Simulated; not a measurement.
# GaN: a two-dimensional strain map

The task, for GaN: map the energy over biaxial and axial strain.

The COD entry's cell or inner coordinates are ideal or old and differ from later refinements, so a difference from it is no clean test against experiment.

Program: an electronic-structure code. Level of theory: DFT PBE, scalar-relativistic, plane waves, PAW. These are calculated values, not measurements.

## (1) The starting structure

The structure is hexagonal, space group P6_3mc (No. 186). Conventional cell: a = 3.180 Å, b = 3.180 Å, c = 5.166 Å, α = 90.00°, β = 90.00°, γ = 120.00°. Ga (site symmetry 3m) is surrounded by 4 N at 1.94 to 1.95 Å. N (site symmetry 3m) has 4 Ga at 1.94 to 1.95 Å as nearest neighbours.

Coordinates:

```xyz
4
Lattice="3.1800 0.0000 0.0000 -1.5900 2.7540 0.0000 0.0000 0.0000 5.1660" Properties=species:S:1:pos:R:3 pbc="T T T"
Ga    0.0000    1.8360    0.0000
Ga    1.5900    0.9180    2.5830
N     0.0000    1.8360    1.9373
N     1.5900    0.9180    4.5203
```

The cell is taken as given, not relaxed at this level.

## (2) Zero of energy

The reference gives a free energy of -8335.7964 eV, pressure 7.30 GPa, largest force 0.137 eV/Å and gap on the mesh 1.96 eV. It was computed beforehand with the settings of the runs below.

## (3) Next: a two-dimensional strain map

The cell is strained by p along both x and y and by q along z, with fractional coordinates fixed.

## (4) Point p = -0.030, q = -0.030

File input.yaml:

```yaml
crystal:
  lattice:
    - [3.0845996707, 0.0, 0.0]
    - [-1.5422998354, 2.6713416753, 0.0]
    - [0.0, 0.0, 5.01102]
  atoms:
    - { symbol: Ga, position: [0.3333333333, 0.6666666667, 0.0] }
    - { symbol: Ga, position: [0.6666666667, 0.3333333333, 0.5] }
    - { symbol: "N", position: [0.3333333333, 0.6666666667, 0.375] }
    - { symbol: "N", position: [0.6666666667, 0.3333333333, 0.875] }
basis:
  ecutwfc: 420
kpoints:
  mp_grid: { grid: [12, 12, 6] }
hamiltonian:
  xc: pbe
scf:
  occupations: { method: gaussian, width: 0.05 }
output:
  forces: true
  stress: true
  eigenvalues: true
```

Started as:

```console
$ dft run input.yaml --threads 1 --pin off --max-ram 1228MiB --backend cpu --events-out ev --progress --plain --runs-dir out
```

Output, shortened:

```text
Warning: RAYON_NUM_THREADS=1 ignored (pool sized by the plan → 1); use --threads N
[...]
Pseudopotentials: kind: paw
Pseudopotential: Ga, paw, valence charge 13, recommended cutoff 420 eV (normal), Ga.paw
Pseudopotential: N, paw, valence charge 5, recommended cutoff 420 eV (normal), N.paw
Functional definition: PBE
[...]
Crystal: 4 atoms, lattice volume = 41.291 Å³
Basis set: ecut = 420 eV, 785 PW (Γ), exchange–correlation on 48×48×72 points (8 copies of the dense FFT grid, shifted against one another)
Bands: 22, of which v1, the nominal top of the filled ones, is band 18 counted from 1 (17 counted from 0)
Symmetry: 12 space group operations
Space group: P63mc (ITA 186), of the structure as read, at distance tolerance 3.5e-5 Å
k-points: 76 of 864 (time reversal used)
[...]
SCF iter   1: F=—  HF=-8335.358722 eV  |F-HF|=—  |Δ(HF+E_count)|=         —  Δρ=9.22e-4  dr2=1.23e-4  ethr=1.77e-3  ⟨swp⟩=5.1  Hψ=6802  notcnv=0
[...]
SCF iter   6: F=-8335.359320 eV  HF=-8335.359320 eV  |F-HF|=4.34e-8  |Δ(HF+E_count)|=   1.61e-7  Δρ=8.83e-6  dr2=3.10e-8  ethr=2.78e-10  ⟨swp⟩=5.0  Hψ=7212  notcnv=0
[...]
SCF converged after 6 iterations
Free energy (F): -8335.359320 eV
[...]
E sigma→0 (E₀):  -8335.359320 eV
Fermi energy:    12.614421 eV
[...]
--- Forces (eV/Å), atoms counted from 1 ---
  atom   1  Ga    -0.00000000    -0.00000000    -0.16414214
  atom   2  Ga    -0.00000000     0.00000000    -0.16414214
  atom   3  N     -0.00000000    -0.00000000     0.16414635
  atom   4  N      0.00000000     0.00000000     0.16414635
[...]
--- Stress (GPa, compression-positive) ---
       28.828946      -0.000000      -0.000000
       -0.000000      28.828946      -0.000000
       -0.000000      -0.000000      31.945306
  P = ⅓ Tr σ = 29.8677 GPa (298.677 kbar)
--- Band table (eV; the first three rows and the last of 76) ---
  k-point 0: bands = ["-5.5753", "-4.3420", "-2.3054", "-2.2784", "-2.2784", "-2.1936", "-2.1936", "-1.9379", "-1.9379", "-1.8070", "-1.8070", "-0.5425", "3.5443", "10.1416", "10.1416", "11.2597", "11.3274", "11.3274", "13.9008", "16.2334", "21.1042", "21.7897"]
[...]
```

Run time: 3.1 s. Hardware: 1 thread of an x86-64 CPU, shared host; peak memory 0.41 GiB.

## (5) At p = -0.030, q = 0.000

Edit input.yaml of step 4 so:

```diff
@@ -4,3 +4,3 @@
     - [-1.5422998354, 2.6713416753, 0.0]
-    - [0.0, 0.0, 5.01102]
+    - [0.0, 0.0, 5.166]
   atoms:
```

Started as:

```console
$ dft run input.yaml --threads 1 --pin off --max-ram 1228MiB --backend cpu --events-out ev --progress --plain --runs-dir out
```

Output, shortened:

```text
[...]
SCF converged after 6 iterations
Free energy (F): -8335.538276 eV
[...]
E sigma→0 (E₀):  -8335.538276 eV
Fermi energy:    11.992145 eV
[...]
--- Forces (eV/Å), atoms counted from 1 ---
  atom   1  Ga    -0.00000000    -0.00000000     0.29321161
  atom   2  Ga     0.00000000     0.00000000     0.29321161
  atom   3  N     -0.00000000    -0.00000000    -0.29321157
  atom   4  N      0.00000000     0.00000000    -0.29321157
[...]
--- Stress (GPa, compression-positive) ---
       25.468120       0.000000       0.000000
       -0.000000      25.468120      -0.000000
       -0.000000      -0.000000      13.732822
  P = ⅓ Tr σ = 21.5564 GPa (215.564 kbar)
--- Band table (eV; the first three rows and the last of 76) ---
  k-point 0: bands = ["-5.7965", "-4.6995", "-2.7634", "-2.7488", "-2.7488", "-2.6795", "-2.6795", "-2.4217", "-2.4217", "-2.3143", "-2.3143", "-1.1786", "3.2112", "9.8326", "9.8326", "10.6733", "10.8616", "10.8616", "13.1220", "15.8265", "20.1932", "21.3929"]
[...]
```

It took 3.2 s on 1 thread of an x86-64 CPU, shared host; peak memory 0.42 GiB.

## (6) p = -0.030, q = 0.030

Edit input.yaml of step 5 so:

```diff
@@ -4,3 +4,3 @@
     - [-1.5422998354, 2.6713416753, 0.0]
-    - [0.0, 0.0, 5.166]
+    - [0.0, 0.0, 5.32098]
   atoms:
```

Started as:

```console
$ dft run input.yaml --threads 1 --pin off --max-ram 1228MiB --backend cpu --events-out ev --progress --plain --runs-dir out
```

Output, shortened:

```text
[...]
SCF converged after 6 iterations
Free energy (F): -8335.589209 eV
[...]
E sigma→0 (E₀):  -8335.589209 eV
Fermi energy:    11.386013 eV
[...]
--- Forces (eV/Å), atoms counted from 1 ---
  atom   1  Ga    -0.00000000     0.00000000     0.52845457
  atom   2  Ga     0.00000000     0.00000000     0.52845457
  atom   3  N     -0.00000000     0.00000000    -0.52846607
  atom   4  N      0.00000000    -0.00000000    -0.52846607
[...]
--- Stress (GPa, compression-positive) ---
       22.564734      -0.000000      -0.000000
       -0.000000      22.564734       0.000000
        0.000000      -0.000000      -0.357455
  P = ⅓ Tr σ = 14.9240 GPa (149.240 kbar)
--- Band table (eV; the first three rows and the last of 76) ---
  k-point 0: bands = ["-6.0169", "-5.0484", "-3.2025", "-3.2017", "-3.2017", "-3.1448", "-3.1448", "-2.8881", "-2.8881", "-2.8008", "-2.8008", "-1.7763", "2.9075", "9.5349", "9.5349", "10.1097", "10.4262", "10.4262", "12.3449", "15.4292", "19.3339", "20.4345"]
[...]
```

Wall time 3.1 s (1 thread of an x86-64 CPU, shared host); peak memory 0.42 GiB.

## (7) p = 0.000, q = -0.030

Edit input.yaml of step 6 so:

```diff
@@ -2,5 +2,5 @@
   lattice:
-    - [3.0845996707, 0.0, 0.0]
-    - [-1.5422998354, 2.6713416753, 0.0]
-    - [0.0, 0.0, 5.32098]
+    - [3.1799996605, 0.0, 0.0]
+    - [-1.5899998303, 2.75396049, 0.0]
+    - [0.0, 0.0, 5.01102]
   atoms:
```

Started as:

```console
$ dft run input.yaml --threads 1 --pin off --max-ram 1228MiB --backend cpu --events-out ev --progress --plain --runs-dir out
```

Output, shortened:

```text
Warning: RAYON_NUM_THREADS=1 ignored (pool sized by the plan → 1); use --threads N
[...]
[... 4 set-up lines as earlier in the session ...]
[...]
Crystal: 4 atoms, lattice volume = 43.884 Å³
Basis set: ecut = 420 eV, 857 PW (Γ), exchange–correlation on 48×48×72 points (8 copies of the dense FFT grid, shifted against one another)
Bands: 22, of which v1, the nominal top of the filled ones, is band 18 counted from 1 (17 counted from 0)
[... 2 set-up lines as earlier in the session ...]
k-points: 76 of 864 (time reversal used)
[...]
SCF iter   1: F=—  HF=-8335.654526 eV  |F-HF|=—  |Δ(HF+E_count)|=         —  Δρ=9.38e-4  dr2=1.36e-4  ethr=1.77e-3  ⟨swp⟩=5.1  Hψ=6716  notcnv=0
[...]
SCF iter   6: F=-8335.655198 eV  HF=-8335.655198 eV  |F-HF|=5.61e-9  |Δ(HF+E_count)|=   2.14e-7  Δρ=7.84e-6  dr2=2.98e-8  ethr=2.78e-10  ⟨swp⟩=5.0  Hψ=7298  notcnv=0
[...]
SCF converged after 6 iterations
Free energy (F): -8335.655198 eV
[...]
E sigma→0 (E₀):  -8335.655198 eV
Fermi energy:    11.423727 eV
[...]
--- Forces (eV/Å), atoms counted from 1 ---
  atom   1  Ga     0.00000000    -0.00000000    -0.62369396
  atom   2  Ga     0.00000000     0.00000000    -0.62369396
  atom   3  N     -0.00000000    -0.00000000     0.62369583
  atom   4  N      0.00000000     0.00000000     0.62369583
[...]
--- Stress (GPa, compression-positive) ---
        8.902966       0.000000       0.000000
        0.000000       8.902966       0.000000
        0.000000       0.000000      25.301559
  P = ⅓ Tr σ = 14.3692 GPa (143.692 kbar)
--- Band table (eV; the first three rows and the last of 76) ---
[... band rows left out ...]
[...]
```

Run time: 3.5 s. Hardware: 1 thread of an x86-64 CPU, shared host; peak memory 0.42 GiB.

## (8) p = 0.000, q = 0.030

Edit input.yaml of step 7 so:

```diff
@@ -4,3 +4,3 @@
     - [-1.5899998303, 2.75396049, 0.0]
-    - [0.0, 0.0, 5.01102]
+    - [0.0, 0.0, 5.32098]
   atoms:
```

Started as:

```console
$ dft run input.yaml --threads 1 --pin off --max-ram 1228MiB --backend cpu --events-out ev --progress --plain --runs-dir out
```

Output, shortened:

```text
[...]
SCF converged after 6 iterations
Free energy (F): -8335.813935 eV
[...]
E sigma→0 (E₀):  -8335.813935 eV
Fermi energy:    10.277631 eV
[...]
--- Forces (eV/Å), atoms counted from 1 ---
  atom   1  Ga     0.00000000    -0.00000000     0.12760039
  atom   2  Ga     0.00000000     0.00000000     0.12760039
  atom   3  N      0.00000000    -0.00000000    -0.12761787
  atom   4  N     -0.00000000     0.00000000    -0.12761787
[...]
--- Stress (GPa, compression-positive) ---
        4.644127       0.000000       0.000000
        0.000000       4.644127       0.000000
        0.000000       0.000000      -4.039167
  P = ⅓ Tr σ = 1.7497 GPa (17.497 kbar)
--- Band table (eV; the first three rows and the last of 76) ---
  k-point 0: bands = ["-6.4141", "-5.5983", "-4.0771", "-4.0650", "-4.0650", "-4.0124", "-4.0124", "-3.8201", "-3.8201", "-3.7369", "-3.7369", "-2.5899", "2.4160", "8.5147", "8.5147", "9.2793", "9.4382", "9.4382", "11.1161", "13.7849", "18.2726", "19.4211"]
[...]
```

Wall time 3.5 s (1 thread of an x86-64 CPU, shared host); peak memory 0.42 GiB.

## (9) At p = 0.030, q = -0.030

Edit input.yaml of step 8 so:

```diff
@@ -2,5 +2,5 @@
   lattice:
-    - [3.1799996605, 0.0, 0.0]
-    - [-1.5899998303, 2.75396049, 0.0]
-    - [0.0, 0.0, 5.32098]
+    - [3.2753996503, 0.0, 0.0]
+    - [-1.6376998252, 2.8365793047, 0.0]
+    - [0.0, 0.0, 5.01102]
   atoms:
```

Started as:

```console
$ dft run input.yaml --threads 1 --pin off --max-ram 1228MiB --backend cpu --events-out ev --progress --plain --runs-dir out
```

Output, shortened:

```text
Warning: RAYON_NUM_THREADS=1 ignored (pool sized by the plan → 1); use --threads N
[...]
[... 4 set-up lines as earlier in the session ...]
[...]
Crystal: 4 atoms, lattice volume = 46.557 Å³
Basis set: ecut = 420 eV, 929 PW (Γ), exchange–correlation on 48×48×72 points (8 copies of the dense FFT grid, shifted against one another)
Bands: 22, of which v1, the nominal top of the filled ones, is band 18 counted from 1 (17 counted from 0)
[... 1 set-up line as earlier in the session ...]
Space group: P63mc (ITA 186), of the structure as read, at distance tolerance 3.6e-5 Å
k-points: 76 of 864 (time reversal used)
[...]
SCF iter   1: F=—  HF=-8335.676682 eV  |F-HF|=—  |Δ(HF+E_count)|=         —  Δρ=1.09e-3  dr2=1.70e-4  ethr=1.77e-3  ⟨swp⟩=5.1  Hψ=6627  notcnv=0
[...]
SCF iter   6: F=-8335.677321 eV  HF=-8335.677321 eV  |F-HF|=4.83e-9  |Δ(HF+E_count)|=   3.64e-7  Δρ=8.86e-6  dr2=4.00e-8  ethr=2.78e-10  ⟨swp⟩=5.0  Hψ=7095  notcnv=0
[...]
SCF converged after 6 iterations
Free energy (F): -8335.677321 eV
[...]
E sigma→0 (E₀):  -8335.677321 eV
Fermi energy:    10.330973 eV
[...]
--- Forces (eV/Å), atoms counted from 1 ---
  atom   1  Ga     0.00000000     0.00000000    -0.91661479
  atom   2  Ga     0.00000000    -0.00000000    -0.91661479
  atom   3  N     -0.00000000     0.00000000     0.91661627
  atom   4  N     -0.00000000    -0.00000000     0.91661627
[...]
--- Stress (GPa, compression-positive) ---
       -5.365475      -0.000000      -0.000000
       -0.000000      -5.365475       0.000000
       -0.000000       0.000000      19.958031
  P = ⅓ Tr σ = 3.0757 GPa (30.757 kbar)
--- Band table (eV; the first three rows and the last of 76) ---
[... band rows left out ...]
[...]
```

Run time: 3.5 s. Hardware: 1 thread of an x86-64 CPU, shared host; peak memory 0.42 GiB.

## (10) Point p = 0.030, q = 0.000

Edit input.yaml of step 9 so:

```diff
@@ -4,3 +4,3 @@
     - [-1.6376998252, 2.8365793047, 0.0]
-    - [0.0, 0.0, 5.01102]
+    - [0.0, 0.0, 5.166]
   atoms:
```

Started as:

```console
$ dft run input.yaml --threads 1 --pin off --max-ram 1228MiB --backend cpu --events-out ev --progress --plain --runs-dir out
```

Output, shortened:

```text
Warning: RAYON_NUM_THREADS=1 ignored (pool sized by the plan → 1); use --threads N
[...]
[... 4 set-up lines as earlier in the session ...]
[...]
Crystal: 4 atoms, lattice volume = 47.997 Å³
Basis set: ecut = 420 eV, 965 PW (Γ), exchange–correlation on 48×48×72 points (8 copies of the dense FFT grid, shifted against one another)
Bands: 22, of which v1, the nominal top of the filled ones, is band 18 counted from 1 (17 counted from 0)
[... 2 set-up lines as earlier in the session ...]
k-points: 76 of 864 (time reversal used)
[...]
SCF iter   1: F=—  HF=-8335.785480 eV  |F-HF|=—  |Δ(HF+E_count)|=         —  Δρ=9.31e-4  dr2=2.33e-4  ethr=1.77e-3  ⟨swp⟩=5.2  Hψ=6641  notcnv=0
[...]
SCF iter   6: F=-8335.786120 eV  HF=-8335.786120 eV  |F-HF|=1.15e-9  |Δ(HF+E_count)|=   2.70e-7  Δρ=5.32e-6  dr2=1.22e-8  ethr=2.78e-10  ⟨swp⟩=5.0  Hψ=7323  notcnv=0
[...]
SCF converged after 6 iterations
Free energy (F): -8335.786120 eV
[...]
E sigma→0 (E₀):  -8335.786120 eV
Fermi energy:    9.763605 eV
[...]
--- Forces (eV/Å), atoms counted from 1 ---
  atom   1  Ga    -0.00000000    -0.00000000    -0.40400900
  atom   2  Ga     0.00000000     0.00000000    -0.40400900
  atom   3  N     -0.00000000     0.00000000     0.40399459
  atom   4  N      0.00000000    -0.00000000     0.40399459
[...]
--- Stress (GPa, compression-positive) ---
       -6.936778      -0.000000      -0.000000
       -0.000000      -6.936778      -0.000000
       -0.000000      -0.000000       4.890733
  P = ⅓ Tr σ = -2.9943 GPa (-29.943 kbar)
--- Band table (eV; the first three rows and the last of 76) ---
[... band rows left out ...]
[...]
```

Wall time 3.4 s (1 thread of an x86-64 CPU, shared host); peak memory 0.42 GiB.

## (11) At p = 0.030, q = 0.030

Edit input.yaml of step 10 so:

```diff
@@ -4,3 +4,3 @@
     - [-1.6376998252, 2.8365793047, 0.0]
-    - [0.0, 0.0, 5.166]
+    - [0.0, 0.0, 5.32098]
   atoms:
```

Started as:

```console
$ dft run input.yaml --threads 1 --pin off --max-ram 1228MiB --backend cpu --events-out ev --progress --plain --runs-dir out
```

Output, shortened:

```text
[...]
SCF converged after 6 iterations
Free energy (F): -8335.775668 eV
[...]
E sigma→0 (E₀):  -8335.775668 eV
Fermi energy:    9.239413 eV
[...]
--- Forces (eV/Å), atoms counted from 1 ---
  atom   1  Ga    -0.00000000    -0.00000000    -0.11323259
  atom   2  Ga     0.00000000     0.00000000    -0.11323259
  atom   3  N     -0.00000000    -0.00000000     0.11321795
  atom   4  N      0.00000000     0.00000000     0.11321795
[...]
--- Stress (GPa, compression-positive) ---
       -8.165737      -0.000000       0.000000
       -0.000000      -8.165737       0.000000
        0.000000       0.000000      -6.695678
  P = ⅓ Tr σ = -7.6757 GPa (-76.757 kbar)
--- Band table (eV; the first three rows and the last of 76) ---
  k-point 0: bands = ["-6.7910", "-6.1525", "-4.9010", "-4.8843", "-4.8843", "-4.8364", "-4.8364", "-4.6932", "-4.6932", "-4.6141", "-4.6141", "-3.3290", "1.9633", "7.5974", "7.5974", "8.4963", "8.5514", "8.5514", "9.9262", "12.2892", "17.2944", "17.9730"]
[...]
```

It took 4 s on 1 thread of an x86-64 CPU, shared host; peak memory 0.42 GiB.

## (12) p = -0.030, q = -0.015

Edit input.yaml of step 11 so:

```diff
@@ -2,5 +2,5 @@
   lattice:
-    - [3.2753996503, 0.0, 0.0]
-    - [-1.6376998252, 2.8365793047, 0.0]
-    - [0.0, 0.0, 5.32098]
+    - [3.0845996707, 0.0, 0.0]
+    - [-1.5422998354, 2.6713416753, 0.0]
+    - [0.0, 0.0, 5.08851]
   atoms:
```

Started as:

```console
$ dft run input.yaml --threads 1 --pin off --max-ram 1228MiB --backend cpu --events-out ev --progress --plain --runs-dir out
```

Output, shortened:

```text
[...]
SCF converged after 6 iterations
Free energy (F): -8335.466937 eV
[...]
E sigma→0 (E₀):  -8335.466937 eV
Fermi energy:    12.300988 eV
[...]
--- Forces (eV/Å), atoms counted from 1 ---
  atom   1  Ga    -0.00000000    -0.00000000     0.09618850
  atom   2  Ga     0.00000000     0.00000000     0.09618850
  atom   3  N     -0.00000000     0.00000000    -0.09618430
  atom   4  N      0.00000000    -0.00000000    -0.09618430
[...]
--- Stress (GPa, compression-positive) ---
       27.086025       0.000000       0.000000
       -0.000000      27.086025       0.000000
        0.000000       0.000000      22.257918
  P = ⅓ Tr σ = 25.4767 GPa (254.767 kbar)
--- Band table (eV; the first three rows and the last of 76) ---
  k-point 0: bands = ["-5.6861", "-4.5218", "-2.5368", "-2.5158", "-2.5158", "-2.4392", "-2.4392", "-2.1820", "-2.1820", "-2.0633", "-2.0633", "-0.8656", "3.3737", "9.9856", "9.9856", "10.9629", "11.0900", "11.0900", "13.5112", "16.0284", "20.6419", "21.5882"]
[...]
```

It took 3.2 s on 1 thread of an x86-64 CPU, shared host; peak memory 0.41 GiB.

## (13) Point p = -0.030, q = 0.015

Edit input.yaml of step 12 so:

```diff
@@ -4,3 +4,3 @@
     - [-1.5422998354, 2.6713416753, 0.0]
-    - [0.0, 0.0, 5.08851]
+    - [0.0, 0.0, 5.24349]
   atoms:
```

Started as:

```console
$ dft run input.yaml --threads 1 --pin off --max-ram 1228MiB --backend cpu --events-out ev --progress --plain --runs-dir out
```

Output, shortened:

```text
[...]
SCF converged after 6 iterations
Free energy (F): -8335.577763 eV
[...]
E sigma→0 (E₀):  -8335.577763 eV
Fermi energy:    11.686895 eV
[...]
--- Forces (eV/Å), atoms counted from 1 ---
  atom   1  Ga     0.00000000     0.00000000     0.43495211
  atom   2  Ga     0.00000000     0.00000000     0.43495211
  atom   3  N     -0.00000000     0.00000000    -0.43495747
  atom   4  N      0.00000000     0.00000000    -0.43495747
[...]
--- Stress (GPa, compression-positive) ---
       23.964563      -0.000000       0.000000
       -0.000000      23.964563      -0.000000
        0.000000       0.000000       6.231568
  P = ⅓ Tr σ = 18.0536 GPa (180.536 kbar)
--- Band table (eV; the first three rows and the last of 76) ---
  k-point 0: bands = ["-5.9069", "-4.8752", "-2.9853", "-2.9775", "-2.9775", "-2.9147", "-2.9147", "-2.6571", "-2.6571", "-2.5602", "-2.5602", "-1.4820", "3.0560", "9.6823", "9.6823", "10.3876", "10.6399", "10.6399", "12.7330", "15.6269", "19.7569", "20.9611"]
[...]
```

Wall time 3.7 s (1 thread of an x86-64 CPU, shared host); peak memory 0.41 GiB.

## (14) At p = -0.015, q = -0.030

Edit input.yaml of step 13 so:

```diff
@@ -2,5 +2,5 @@
   lattice:
-    - [3.0845996707, 0.0, 0.0]
-    - [-1.5422998354, 2.6713416753, 0.0]
-    - [0.0, 0.0, 5.24349]
+    - [3.1322996656, 0.0, 0.0]
+    - [-1.5661498328, 2.7126510826, 0.0]
+    - [0.0, 0.0, 5.01102]
   atoms:
```

Started as:

```console
$ dft run input.yaml --threads 1 --pin off --max-ram 1228MiB --backend cpu --events-out ev --progress --plain --runs-dir out
```

Output, shortened:

```text
[...]
SCF converged after 6 iterations
Free energy (F): -8335.546393 eV
[...]
E sigma→0 (E₀):  -8335.546393 eV
Fermi energy:    12.000226 eV
[...]
--- Forces (eV/Å), atoms counted from 1 ---
  atom   1  Ga    -0.00000000    -0.00000000    -0.41807895
  atom   2  Ga     0.00000000     0.00000000    -0.41807895
  atom   3  N     -0.00000000    -0.00000000     0.41808185
  atom   4  N      0.00000000     0.00000000     0.41808185
[...]
--- Stress (GPa, compression-positive) ---
       18.059924       0.000000       0.000000
        0.000000      18.059924      -0.000000
        0.000000       0.000000      28.436450
  P = ⅓ Tr σ = 21.5188 GPa (215.188 kbar)
--- Band table (eV; the first three rows and the last of 76) ---
  k-point 0: bands = ["-5.7997", "-4.6485", "-2.7642", "-2.7356", "-2.7356", "-2.6539", "-2.6539", "-2.4342", "-2.4342", "-2.3071", "-2.3071", "-0.9799", "3.2810", "9.5938", "9.5938", "10.7845", "10.7961", "10.7961", "13.2036", "15.3642", "20.5338", "20.9571"]
[...]
```

It took 3.2 s on 1 thread of an x86-64 CPU, shared host; peak memory 0.42 GiB.

## (15) At p = -0.015, q = 0.000

Edit input.yaml of step 14 so:

```diff
@@ -4,3 +4,3 @@
     - [-1.5661498328, 2.7126510826, 0.0]
-    - [0.0, 0.0, 5.01102]
+    - [0.0, 0.0, 5.166]
   atoms:
```

Started as:

```console
$ dft run input.yaml --threads 1 --pin off --max-ram 1228MiB --backend cpu --events-out ev --progress --plain --runs-dir out
```

Output, shortened:

```text
Warning: RAYON_NUM_THREADS=1 ignored (pool sized by the plan → 1); use --threads N
[...]
[... 4 set-up lines as earlier in the session ...]
[...]
Crystal: 4 atoms, lattice volume = 43.895 Å³
Basis set: ecut = 420 eV, 869 PW (Γ), exchange–correlation on 48×48×72 points (8 copies of the dense FFT grid, shifted against one another)
Bands: 22, of which v1, the nominal top of the filled ones, is band 18 counted from 1 (17 counted from 0)
[... 2 set-up lines as earlier in the session ...]
k-points: 76 of 864 (time reversal used)
[...]
SCF iter   1: F=—  HF=-8335.704938 eV  |F-HF|=—  |Δ(HF+E_count)|=         —  Δρ=8.66e-4  dr2=1.64e-4  ethr=1.77e-3  ⟨swp⟩=5.1  Hψ=6711  notcnv=0
[...]
SCF iter   6: F=-8335.705753 eV  HF=-8335.705753 eV  |F-HF|=3.23e-9  |Δ(HF+E_count)|=   2.29e-7  Δρ=5.92e-6  dr2=1.41e-8  ethr=2.44e-10  ⟨swp⟩=2.1  Hψ=6296  notcnv=0
[...]
SCF converged after 6 iterations
Free energy (F): -8335.705753 eV
[...]
E sigma→0 (E₀):  -8335.705753 eV
Fermi energy:    11.403094 eV
[...]
--- Forces (eV/Å), atoms counted from 1 ---
  atom   1  Ga    -0.00000000    -0.00000000     0.05439718
  atom   2  Ga     0.00000000     0.00000000     0.05439718
  atom   3  N     -0.00000000    -0.00000000    -0.05440169
  atom   4  N      0.00000000     0.00000000    -0.05440169
[...]
--- Stress (GPa, compression-positive) ---
       15.258416       0.000000       0.000000
        0.000000      15.258416      -0.000000
        0.000000      -0.000000      11.067769
  P = ⅓ Tr σ = 13.8615 GPa (138.615 kbar)
--- Band table (eV; the first three rows and the last of 76) ---
[... band rows left out ...]
[...]
```

Wall time 3.2 s (1 thread of an x86-64 CPU, shared host); peak memory 0.4 GiB.

[end of part 1 of 2]
